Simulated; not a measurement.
# C6H14S: single points with varied inputs

Aim: run C6H14S under a spread of inputs, and see what each costs and gives.

The runs use an electronic-structure code, Gaussian basis; the settings change from run to run.

1 further run of the same task is left out (it didn't finish). Runs told in other sessions of the task aren't counted.

### Step 1. The molecule

The geometry comes from an earlier relaxation with PBE0-D4 in a triple-zeta def2 set; it is a stationary point, not always the lowest conformer.

SMILES `CCSC(C)(C)C`, 21 atoms, charge 0, spin multiplicity 1.

Atoms are counted from 1 here; the program's logs count them from 0.

Bond lengths: C1–C2 1.518 Å, C1–H8 1.092 Å, C1–H9 1.092 Å, C1–H10 1.093 Å, C2–S3 1.805 Å, C2–H11 1.093 Å, C2–H12 1.092 Å, S3–C4 1.833 Å, C4–C5 1.522 Å, C4–C6 1.524 Å, C4–C7 1.522 Å, C5–H13 1.092 Å, C5–H14 1.091 Å, C5–H15 1.095 Å, C6–H16 1.094 Å, C6–H17 1.092 Å, C6–H18 1.092 Å, C7–H19 1.092 Å and more. Angles: C2–C1–H8 111.1°, C2–C1–H9 111.1°, C2–C1–H10 110.3°, H8–C1–H9 108.0°, H8–C1–H10 108.1°, H9–C1–H10 108.1°, C1–C2–S3 108.7°, C1–C2–H11 110.2°, C1–C2–H12 110.2°, S3–C2–H11 109.7°, S3–C2–H12 109.7°, H11–C2–H12 108.3°, C2–S3–C4 103.9°, S3–C4–C5 111.0°, S3–C4–C6 104.0°, S3–C4–C7 111.0°, C5–C4–C6 109.9°, C5–C4–C7 110.7° and more.

### Step 2. revPBE/def2-SVPD

Options: the search for lower states set to full.

in.yaml

```yaml
crystal:
  periodic: [false, false, false]
  atoms:
    - {symbol: C, position_ang: [1.550809, -2.063700, -1.918250]}
    - {symbol: C, position_ang: [1.157246, -0.800371, -1.175240]}
    - {symbol: S, position_ang: [-0.303605, -1.148676, -0.173311]}
    - {symbol: C, position_ang: [-0.657008, 0.445796, 0.659226]}
    - {symbol: C, position_ang: [-0.965212, 1.536010, -0.356824]}
    - {symbol: C, position_ang: [-1.893425, 0.155928, 1.501783]}
    - {symbol: C, position_ang: [0.498623, 0.859939, 1.558620]}
    - {symbol: H, position_ang: [0.744347, -2.402329, -2.572350]}
    - {symbol: H, position_ang: [1.782446, -2.872966, -1.222316]}
    - {symbol: H, position_ang: [2.434522, -1.881228, -2.534201]}
    - {symbol: H, position_ang: [1.976348, -0.471182, -0.531567]}
    - {symbol: H, position_ang: [0.935726, 0.000387, -1.884656]}
    - {symbol: H, position_ang: [-0.097153, 1.766931, -0.977683]}
    - {symbol: H, position_ang: [-1.786572, 1.238437, -1.011109]}
    - {symbol: H, position_ang: [-1.251296, 2.457383, 0.161085]}
    - {symbol: H, position_ang: [-2.187127, 1.057476, 2.047048]}
    - {symbol: H, position_ang: [-1.697603, -0.634988, 2.229343]}
    - {symbol: H, position_ang: [-2.733034, -0.153622, 0.875355]}
    - {symbol: H, position_ang: [1.402713, 1.070875, 0.983766]}
    - {symbol: H, position_ang: [0.727558, 0.077667, 2.284494]}
    - {symbol: H, position_ang: [0.237398, 1.772830, 2.103990]}
basis:
  gaussian: {orbitals: def2-SVPD}
hamiltonian: {xc: {name: revPBE}}
scf: {lower_state_search: full}
output: {forces: true}
```

Run with:

```
> dft run in.yaml --threads 2 --pin off --events-out ev --progress --plain --max-ram 22528MiB --backend cpu
```

Standard output:

```text
Functional definition: revPBE
  name "revPBE"
  cite "Zhang & Yang, Phys. Rev. Lett. 80, 890 (1998) doi:10.1103/PhysRevLett.80.890"
  cite "Perdew, Burke & Ernzerhof, Phys. Rev. Lett. 77, 3865 (1996) doi:10.1103/PhysRevLett.77.3865"
  parameter kappa = 1.245
  parameter beta = 0.06672455060314922
  exchange = pbe_x(kappa = kappa, mu = beta*pi^2/3)
  correlation = pbe_c(beta = beta)
2180 factors; their error is unknown
mean field evaluation 1: about -17255.3129 eV, gradient 8.8e1 eV
mean field evaluation 2: about -17220.2434 eV, gradient 1.4e2 eV
mean field evaluation 4: about -17274.5197 eV, gradient 1.2e1 eV
mean field evaluation 8: about -17274.8648 eV, gradient 2.6e-1 eV
mean field evaluation 16: about -17274.7621 eV, gradient 6.8e-4 eV
mean field -17274.76206239 eV, -634.8357965386 hartree, gradient 5.6e-5 eV, S^2 0.000000; 0 other end points of the search recorded, 0 dependent functions left out
the calculation of the forces begins
reference -17274.76214587 eV, -634.8357996065 hartree; 33, 33 occupied and 226, 226 virtual orbitals, 2180 factors
Total energy: -17274.76214587 eV, -634.8357996065 hartree
Atom 0 at     1.550809    -2.063700    -1.918250 Å, force     0.036817    -0.000381    -0.028361 eV/Å
Atom 1 at     1.157246    -0.800371    -1.175240 Å, force     0.096854    -0.081137    -0.102442 eV/Å
Atom 2 at    -0.303605    -1.148676    -0.173311 Å, force    -0.397426    -0.773544     0.033554 eV/Å
Atom 3 at    -0.657008     0.445796     0.659226 Å, force    -0.038359     0.198199     0.098888 eV/Å
Atom 4 at    -0.965212     1.536010    -0.356824 Å, force    -0.030162     0.070603    -0.110759 eV/Å
Atom 5 at    -1.893425     0.155928     1.501783 Å, force    -0.114207    -0.041355     0.072732 eV/Å
Atom 6 at     0.498623     0.859939     1.558620 Å, force     0.112517     0.004654     0.075491 eV/Å
Atom 7 at     0.744347    -2.402329    -2.572350 Å, force    -0.343545    -0.165173    -0.312808 eV/Å
Atom 8 at     1.782446    -2.872966    -1.222316 Å, force     0.122883    -0.376521     0.293711 eV/Å
Atom 9 at     2.434522    -1.881228    -2.534201 Å, force     0.400699     0.071541    -0.283405 eV/Å
Atom 10 at     1.976348    -0.471182    -0.531567 Å, force     0.402682     0.166695     0.272595 eV/Å
Atom 11 at     0.935726     0.000387    -1.884656 Å, force    -0.067483     0.380079    -0.339833 eV/Å
Atom 12 at    -0.097153     1.766931    -0.977683 Å, force     0.349623     0.141058    -0.282970 eV/Å
Atom 13 at    -1.786572     1.238437    -1.011109 Å, force    -0.363148    -0.099957    -0.304304 eV/Å
Atom 14 at    -1.251296     2.457383     0.161085 Å, force    -0.123797     0.423885     0.192840 eV/Å
Atom 15 at    -2.187127     1.057476     2.047048 Å, force    -0.155512     0.371459     0.250926 eV/Å
Atom 16 at    -1.697603    -0.634988     2.229343 Å, force     0.052530    -0.344769     0.340034 eV/Å
Atom 17 at    -2.733034    -0.153622     0.875355 Å, force    -0.396962    -0.136202    -0.247620 eV/Å
Atom 18 at     1.402713     1.070875     0.983766 Å, force     0.408569     0.112391    -0.206578 eV/Å
Atom 19 at     0.727558     0.077667     2.284494 Å, force     0.124805    -0.325211     0.336283 eV/Å
Atom 20 at     0.237398     1.772830     2.103990 Å, force    -0.077378     0.403686     0.252026 eV/Å
Dipole moment:     0.158486     0.295924    -0.018074 e Å
```

Run time: 7.5 s. Hardware: 2 threads of AMD EPYC 7R13, shared host; peak memory 0.47 GiB.

Largest force 0.870 eV/Å, dipole 1.61 D.

### Step 3. wB97/x2c-TZVPPall

Options: charge -1, multiplicity 2, coordinates scaled by 1.25, the search for lower states set to light.

in.yaml

```yaml
crystal:
  periodic: [false, false, false]
  atoms:
    - {symbol: C, position_ang: [1.938511, -2.579625, -2.397813]}
    - {symbol: C, position_ang: [1.446558, -1.000463, -1.469050]}
    - {symbol: S, position_ang: [-0.379506, -1.435845, -0.216638]}
    - {symbol: C, position_ang: [-0.821260, 0.557245, 0.824032]}
    - {symbol: C, position_ang: [-1.206514, 1.920013, -0.446030]}
    - {symbol: C, position_ang: [-2.366782, 0.194909, 1.877228]}
    - {symbol: C, position_ang: [0.623279, 1.074924, 1.948275]}
    - {symbol: H, position_ang: [0.930434, -3.002911, -3.215438]}
    - {symbol: H, position_ang: [2.228057, -3.591207, -1.527895]}
    - {symbol: H, position_ang: [3.043152, -2.351535, -3.167752]}
    - {symbol: H, position_ang: [2.470436, -0.588977, -0.664459]}
    - {symbol: H, position_ang: [1.169658, 0.000484, -2.355820]}
    - {symbol: H, position_ang: [-0.121442, 2.208663, -1.222104]}
    - {symbol: H, position_ang: [-2.233215, 1.548046, -1.263887]}
    - {symbol: H, position_ang: [-1.564120, 3.071728, 0.201356]}
    - {symbol: H, position_ang: [-2.733908, 1.321844, 2.558810]}
    - {symbol: H, position_ang: [-2.122004, -0.793735, 2.786679]}
    - {symbol: H, position_ang: [-3.416293, -0.192028, 1.094194]}
    - {symbol: H, position_ang: [1.753391, 1.338593, 1.229707]}
    - {symbol: H, position_ang: [0.909448, 0.097084, 2.855618]}
    - {symbol: H, position_ang: [0.296747, 2.216038, 2.629988]}
basis:
  gaussian: {orbitals: x2c-TZVPPall}
total_charge: -1
magnetization: {spin_polarized: true, initial_magnetization: 1}
hamiltonian: {xc: {name: wB97}}
scf: {lower_state_search: light}
```

Run with:

```
> dft run in.yaml --threads 2 --pin off --events-out ev --progress --plain --max-ram 22528MiB --backend cuda --devices 0, --max-vram 18GiB
```

Standard output:

```text
Functional definition: wB97
  name "wB97"
  cite "Chai & Head-Gordon, J. Chem. Phys. 128, 084106 (2008) doi:10.1063/1.2834918"
  cite "Becke, J. Chem. Phys. 107, 8554 (1997) doi:10.1063/1.475007"
  parameter omega = 0.4/bohr
  parameter cx1 = 1.13116
  parameter cx2 = -2.74915
  parameter cx3 = 12.0900
  parameter cx4 = -5.71642
  parameter css1 = -2.55352
  parameter css2 = 11.8926
  parameter css3 = -26.9452
  parameter css4 = 17.0927
  parameter cos1 = 3.99051
  parameter cos2 = -17.0066
  parameter cos3 = 1.07292
  parameter cos4 = 8.88211
  # The coefficients of nought are those of the uniform gas.
  exchange = spin_sum(e_x_unif_sr(omega)*poly(b97_u_x, 1, cx1, cx2, cx3, cx4)) + exact_x_lr(omega)
  correlation = spin_sum(e_c_pw_same_spin*poly(b97_u_same, 1, css1, css2, css3, css4))
      + integral(e_c_pw_opposite_spin*poly(b97_u_opposite, 1, cos1, cos2, cos3, cos4))
2198 factors; their error is unknown
703 factors; integrals over basis functions are off by at most 3.0e-5 eV
mean field evaluation 1: about -17298.5228 eV, gradient 1.6e1 eV
mean field evaluation 2: about -17299.7352 eV, gradient 1.5e1 eV
mean field evaluation 4: about -17300.9944 eV, gradient 2.1e0 eV
mean field evaluation 8: about -17301.1085 eV, gradient 4.0e-1 eV
mean field evaluation 16: about -17301.1316 eV, gradient 8.2e-2 eV
mean field evaluation 32: about -17301.0609 eV, gradient 9.1e-4 eV
mean field -17301.06085082 eV, -635.8022591876 hartree, gradient 2.5e-5 eV, S^2 0.759282; 2 other end points of the search recorded, 0 dependent functions left out
reference -17301.06083407 eV, -635.8022585720 hartree; 34, 33 occupied and 390, 391 virtual orbitals, 2198 factors
Total energy: -17301.06083407 eV, -635.8022585720 hartree
Relativity: scalar
```

Run time: 9 s. Hardware: 1 × H100 (card shared with other runs) with 2 threads of AMD EPYC 7R13, shared host; peak host memory 1.2 GiB.

⟨S²⟩ 0.759.

### Step 4. r2SCAN50/6-31G

Options: charge +1, multiplicity 2, D4 dispersion, high accuracy.

in.yaml

```yaml
crystal:
  periodic: [false, false, false]
  atoms:
    - {symbol: C, position_ang: [1.550809, -2.063700, -1.918250]}
    - {symbol: C, position_ang: [1.157246, -0.800371, -1.175240]}
    - {symbol: S, position_ang: [-0.303605, -1.148676, -0.173311]}
    - {symbol: C, position_ang: [-0.657008, 0.445796, 0.659226]}
    - {symbol: C, position_ang: [-0.965212, 1.536010, -0.356824]}
    - {symbol: C, position_ang: [-1.893425, 0.155928, 1.501783]}
    - {symbol: C, position_ang: [0.498623, 0.859939, 1.558620]}
    - {symbol: H, position_ang: [0.744347, -2.402329, -2.572350]}
    - {symbol: H, position_ang: [1.782446, -2.872966, -1.222316]}
    - {symbol: H, position_ang: [2.434522, -1.881228, -2.534201]}
    - {symbol: H, position_ang: [1.976348, -0.471182, -0.531567]}
    - {symbol: H, position_ang: [0.935726, 0.000387, -1.884656]}
    - {symbol: H, position_ang: [-0.097153, 1.766931, -0.977683]}
    - {symbol: H, position_ang: [-1.786572, 1.238437, -1.011109]}
    - {symbol: H, position_ang: [-1.251296, 2.457383, 0.161085]}
    - {symbol: H, position_ang: [-2.187127, 1.057476, 2.047048]}
    - {symbol: H, position_ang: [-1.697603, -0.634988, 2.229343]}
    - {symbol: H, position_ang: [-2.733034, -0.153622, 0.875355]}
    - {symbol: H, position_ang: [1.402713, 1.070875, 0.983766]}
    - {symbol: H, position_ang: [0.727558, 0.077667, 2.284494]}
    - {symbol: H, position_ang: [0.237398, 1.772830, 2.103990]}
basis:
  gaussian: {orbitals: 6-31G}
total_charge: 1
magnetization: {spin_polarized: true, initial_magnetization: 1}
hamiltonian: {xc: {name: r2SCAN50}, dispersion: d4}
accuracy: high
output: {forces: true}
```

Run with:

```
> dft run in.yaml --threads 2 --pin off --events-out ev --progress --plain --max-ram 22528MiB --backend cpu
```

Standard output:

```text
Functional definition: r2SCAN50
  name "r2SCAN50"
  cite "Bursch, Neugebauer, Ehlert & Grimme, J. Chem. Phys. 156, 134105 (2022) doi:10.1063/5.0086040"
  cite "Furness, Kaplan, Ning, Perdew & Sun, J. Phys. Chem. Lett. 11, 8208 (2020) doi:10.1021/acs.jpclett.0c02405"
  cite "Furness, Kaplan, Ning, Perdew & Sun, J. Phys. Chem. Lett. 11, 9248 (2020) doi:10.1021/acs.jpclett.0c03077"
  parent r2scan
  parameter a = 0.5
  parameter k0 = 0.174
  parameter k1 = 0.065
  parameter a1 = 4.9479
  exchange = (1 - a)*r2scan_x(k0 = k0, k1 = k1, a1 = a1) + a*exact_x
  correlation = r2scan_c
2658 factors; integrals over basis functions are off by at most 6.6e-9 eV
mean field evaluation 1: about -17260.7142 eV, gradient 4.2e1 eV
mean field evaluation 2: about -17263.0114 eV, gradient 3.4e1 eV
mean field evaluation 4: about -17269.2480 eV, gradient 1.3e0 eV
mean field evaluation 8: about -17269.2469 eV, gradient 5.9e-2 eV
mean field evaluation 16: about -17269.2470 eV, gradient 1.7e-4 eV
mean field -17269.24695963 eV, -634.6331202503 hartree, gradient 6.7e-8 eV, S^2 0.754809; 0 other end points of the search recorded, 0 dependent functions left out
the calculation of the forces begins
reference -17269.24696050 eV, -634.6331202824 hartree; 33, 32 occupied and 62, 63 virtual orbitals, 2658 factors
Total energy: -17269.40746908 eV, -634.6390188638 hartree
Atom 0 at     1.550809    -2.063700    -1.918250 Å, force    -0.032193    -0.341647    -0.094532 eV/Å
Atom 1 at     1.157246    -0.800371    -1.175240 Å, force     1.164392    -0.314738    -1.004248 eV/Å
Atom 2 at    -0.303605    -1.148676    -0.173311 Å, force    -0.042753    -0.420778    -0.113806 eV/Å
Atom 3 at    -0.657008     0.445796     0.659226 Å, force    -1.046127     1.731837     1.408029 eV/Å
Atom 4 at    -0.965212     1.536010    -0.356824 Å, force     0.163654    -0.153314    -0.771072 eV/Å
Atom 5 at    -1.893425     0.155928     1.501783 Å, force    -0.282028    -0.246455     0.129800 eV/Å
Atom 6 at     0.498623     0.859939     1.558620 Å, force     0.694719    -0.400507    -0.074770 eV/Å
Atom 7 at     0.744347    -2.402329    -2.572350 Å, force     0.280801     0.066029     0.081682 eV/Å
Atom 8 at     1.782446    -2.872966    -1.222316 Å, force     0.034500     0.177851    -0.239067 eV/Å
Atom 9 at     2.434522    -1.881228    -2.534201 Å, force    -0.271831    -0.002512     0.208280 eV/Å
Atom 10 at     1.976348    -0.471182    -0.531567 Å, force    -0.336597     0.061145     0.060918 eV/Å
Atom 11 at     0.935726     0.000387    -1.884656 Å, force    -0.140353    -0.027967     0.315496 eV/Å
Atom 12 at    -0.097153     1.766931    -0.977683 Å, force    -0.194505     0.064838     0.149381 eV/Å
Atom 13 at    -1.786572     1.238437    -1.011109 Å, force     0.082293     0.211115     0.118892 eV/Å
Atom 14 at    -1.251296     2.457383     0.161085 Å, force     0.070120    -0.434886    -0.023477 eV/Å
Atom 15 at    -2.187127     1.057476     2.047048 Å, force     0.132014    -0.271353    -0.198236 eV/Å
Atom 16 at    -1.697603    -0.634988     2.229343 Å, force    -0.104405     0.224787    -0.082168 eV/Å
Atom 17 at    -2.733034    -0.153622     0.875355 Å, force     0.111509     0.123788     0.200339 eV/Å
Atom 18 at     1.402713     1.070875     0.983766 Å, force    -0.174542     0.057478     0.175279 eV/Å
Atom 19 at     0.727558     0.077667     2.284494 Å, force    -0.013249     0.254951    -0.008427 eV/Å
Atom 20 at     0.237398     1.772830     2.103990 Å, force    -0.095416    -0.359659    -0.238293 eV/Å
Dipole moment:     0.194204     0.047835    -0.132815 e Å
```

Wall time 26 s (2 threads of AMD EPYC 7R13, shared host); peak memory 1.1 GiB.

Largest force 2.465 eV/Å, ⟨S²⟩ 0.755.

### Step 5. wPBEh/def2-mTZVPP

This run has charge +1, multiplicity 2, restricted open-shell orbitals, relativity set to none, high accuracy.

Edit in.yaml of step 4 so:

```diff
@@ -25,7 +25,6 @@
 basis:
-  gaussian: {orbitals: 6-31G}
+  gaussian: {orbitals: def2-mTZVPP}
 total_charge: 1
-magnetization: {spin_polarized: true, initial_magnetization: 1}
-hamiltonian: {xc: {name: r2SCAN50}, dispersion: d4}
+magnetization: {spin_polarized: false, initial_magnetization: 1}
+hamiltonian: {xc: {name: wPBEh}, pseudopotentials: {relativity: none}}
 accuracy: high
-output: {forces: true}
```

The command is unchanged.

Standard output:

```text
Functional definition: wPBEh
  name "wPBEh"
  cite "Heyd, Scuseria & Ernzerhof, J. Chem. Phys. 118, 8207 (2003) doi:10.1063/1.1564060"
  cite "Krukau, Vydrov, Izmaylov & Scuseria, J. Chem. Phys. 125, 224106 (2006) doi:10.1063/1.2404663"
  cite "Heyd & Scuseria, J. Chem. Phys. 120, 7274 (2004) doi:10.1063/1.1668634"
  cite "Ernzerhof & Perdew, J. Chem. Phys. 109, 3313 (1998) doi:10.1063/1.476928"
  cite "Perdew, Burke & Ernzerhof, Phys. Rev. Lett. 77, 3865 (1996) doi:10.1103/PhysRevLett.77.3865"
  parent pbe
  parameter a = 0.25
  parameter omega = 0.11/bohr
  exchange = wpbe_x - a*pbe_x_sr(omega) + a*exact_x_sr(omega)
  correlation = pbe_c
4945 factors; integrals over basis functions are off by at most 1.3e-7 eV
137 factors; integrals over basis functions are off by at most 1.9e-9 eV
mean field evaluation 1: about -17245.5165 eV, gradient 1.0e2 eV
mean field evaluation 2: about -17245.5102 eV, gradient 1.0e2 eV
mean field evaluation 4: about -17266.2925 eV, gradient 3.6e1 eV
mean field evaluation 8: about -17269.6790 eV, gradient 2.1e-1 eV
mean field evaluation 16: about -17269.6830 eV, gradient 7.6e-5 eV
mean field evaluation 32: about -17231.5617 eV, gradient 9.3e1 eV
mean field -17269.68299167 eV, -634.6491441323 hartree, gradient 2.6e-8 eV, S^2 0.750000; 0 other end points of the search recorded, 0 dependent functions left out
reference -17269.68299613 eV, -634.6491442963 hartree; 33, 32 occupied and 178, 179 virtual orbitals, 4945 factors
Total energy: -17269.68299613 eV, -634.6491442963 hartree
```

It took 36 s on 2 threads of AMD EPYC 7R13, shared host; peak memory 2 GiB.

### Step 6. wB97X-V/cc-pVDZ

This run has charge -1, multiplicity 2, restricted open-shell orbitals, coordinates scaled by 0.96.

in.yaml

```yaml
crystal:
  periodic: [false, false, false]
  atoms:
    - {symbol: C, position_ang: [1.488776, -1.981152, -1.841520]}
    - {symbol: C, position_ang: [1.110956, -0.768356, -1.128231]}
    - {symbol: S, position_ang: [-0.291461, -1.102729, -0.166378]}
    - {symbol: C, position_ang: [-0.630727, 0.427964, 0.632857]}
    - {symbol: C, position_ang: [-0.926603, 1.474570, -0.342551]}
    - {symbol: C, position_ang: [-1.817688, 0.149690, 1.441711]}
    - {symbol: C, position_ang: [0.478679, 0.825542, 1.496275]}
    - {symbol: H, position_ang: [0.714573, -2.306236, -2.469456]}
    - {symbol: H, position_ang: [1.711148, -2.758047, -1.173423]}
    - {symbol: H, position_ang: [2.337141, -1.805979, -2.432833]}
    - {symbol: H, position_ang: [1.897295, -0.452334, -0.510305]}
    - {symbol: H, position_ang: [0.898297, 0.000371, -1.809269]}
    - {symbol: H, position_ang: [-0.093267, 1.696254, -0.938576]}
    - {symbol: H, position_ang: [-1.715109, 1.188899, -0.970665]}
    - {symbol: H, position_ang: [-1.201244, 2.359087, 0.154642]}
    - {symbol: H, position_ang: [-2.099642, 1.015177, 1.965166]}
    - {symbol: H, position_ang: [-1.629699, -0.609589, 2.140170]}
    - {symbol: H, position_ang: [-2.623713, -0.147477, 0.840341]}
    - {symbol: H, position_ang: [1.346604, 1.028040, 0.944415]}
    - {symbol: H, position_ang: [0.698456, 0.074561, 2.193114]}
    - {symbol: H, position_ang: [0.227902, 1.701917, 2.019831]}
basis:
  gaussian: {orbitals: cc-pVDZ}
total_charge: -1
magnetization: {spin_polarized: false, initial_magnetization: 1}
hamiltonian: {xc: {name: wB97X-V}}
```

Same command.

Standard output:

```text
Functional definition: wB97X-V
  name "wB97X-V"
  cite "Mardirossian & Head-Gordon, Phys. Chem. Chem. Phys. 16, 9904 (2014) doi:10.1039/C3CP54374A"
  cite "Becke, J. Chem. Phys. 107, 8554 (1997) doi:10.1063/1.475007"
  cite "Vydrov & Van Voorhis, J. Chem. Phys. 133, 244103 (2010) doi:10.1063/1.3521275"
  parameter omega = 0.3/bohr
  parameter cx = 0.167
  parameter cx1 = 0.603
  parameter cx2 = 1.194
  parameter css0 = 0.556
  parameter css1 = -0.257
  parameter cos0 = 1.219
  parameter cos1 = -1.850
  parameter b = 6.0
  parameter c = 0.01
  exchange = spin_sum(e_x_unif_sr(omega)*poly(b97_u_x, 1 - cx, cx1, cx2)) + cx*exact_x_sr(omega) + exact_x_lr(omega)
  correlation = spin_sum(e_c_pw_same_spin*poly(b97_u_same, css0, css1))
      + integral(e_c_pw_opposite_spin*poly(b97_u_opposite, cos0, cos1)) + vv10(b, c)
1578 factors; integrals over basis functions are off by at most 7.2e-4 eV
565 factors; integrals over basis functions are off by at most 3.9e-6 eV
mean field evaluation 1: about -17274.1330 eV, gradient 3.8e1 eV
mean field evaluation 2: about -17274.4957 eV, gradient 3.8e1 eV
mean field evaluation 4: about -17278.2277 eV, gradient 2.5e0 eV
mean field evaluation 8: about -17278.2786 eV, gradient 4.8e-1 eV
mean field evaluation 16: about -17278.3125 eV, gradient 2.3e-1 eV
mean field evaluation 32: about -17278.3193 eV, gradient 7.3e-4 eV
mean field evaluation 64: about -17278.1896 eV, gradient 2.7e0 eV
mean field -17278.31932384 eV, -634.9665234858 hartree, gradient 7.9e-6 eV, S^2 0.750000; 6 other end points of the search recorded, 0 dependent functions left out
reference -17278.31932295 eV, -634.9665234530 hartree; 34, 33 occupied and 138, 139 virtual orbitals, 1578 factors
Total energy: -17278.31932295 eV, -634.9665234530 hartree
```

It took 74 s on 2 threads of AMD EPYC 7R13, shared host; peak memory 1.1 GiB.

(Part 1 of 2 ends here.)
